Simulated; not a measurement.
# NaLaS2 under changes of volume

One of the cells (25.478 Å³/atom); the others are scaled copies at fixed shape and fractional positions:

```xyz
4
Lattice="2.1085 1.2174 6.6172 -2.1085 1.2174 6.6172 0.0000 -2.4347 6.6172" Properties=species:S:1:pos:R:3 pbc="T T T"
La    0.0000    0.0000    0.0000
S     0.0000    0.0000    5.0496
S     0.0000    0.0000   14.8019
Na    0.0000    0.0000    9.9257
```

The cell comes from a database or a generator and needn't be the stable form of this composition.

* Program: an electronic-structure code
* Functional: PBE
* Potentials or basis: built-in PAW
* Cutoff: 420 eV (not typed: the program's choice for these potentials)
* k mesh: 7 × 7 × 7
* Occupations: fermi-dirac, width 0.05 eV
* Spin: no spin polarisation

```csv
volume (Å³/atom),energy over the lowest point (meV/atom),pressure (GPa),gap on the mesh (eV),largest force (eV/Å)
23.949,22.14,4.4,2.58,0.308
24.458,?,?,?,?
24.968,3.24,1.6,2.61,0.056
25.478,0.00,0.4,2.61,0.057
25.987,0.36,-0.6,2.62,0.162
26.497,3.97,-1.6,2.62,0.260
27.006,10.51,-2.5,2.62,0.351
```

What does the run at 24.458 Å³/atom give?

Energy over the lowest point 10.47 meV/atom; pressure 2.9 GPa; gap on the mesh 2.60 eV; largest force 0.178 eV/Å.

Worked out: A Birch-Murnaghan fit of order 3 (a polynomial in V^(-2/3)) to the other rows has its minimum at 25.68 Å³/atom with B0 = V·E''(V) = 55 GPa and B' = 4.2 at fixed shape and positions, which overstates the stiffness. It gives 10.49 meV/atom at 24.458 Å³/atom, against the run's 10.47, and -dE/dV = 2.9 GPa, against 2.9. 

Energies are extrapolated to zero smearing.

Caveats: odd divisions of the mesh miss points on the zone boundary, where band edges often lie, so the gap on the mesh can be too wide; spin-orbit coupling is left out, which moves the levels of the heavy elements.

A mesh can miss the band edges.

Cost: 7 timed runs behind this (PBE single point; inputs of 4 atoms) needed 1.9 to 2.2 s of wall time each (median 2 s), on 2 threads of Arm Neoverse V2. Launch command: `dft run input.yaml --threads 2 --pin off --max-ram 5120MiB --backend cpu --events-out ev --progress --plain --runs-dir out`. The hosts were shared, so the times are rough. The program was a development build.
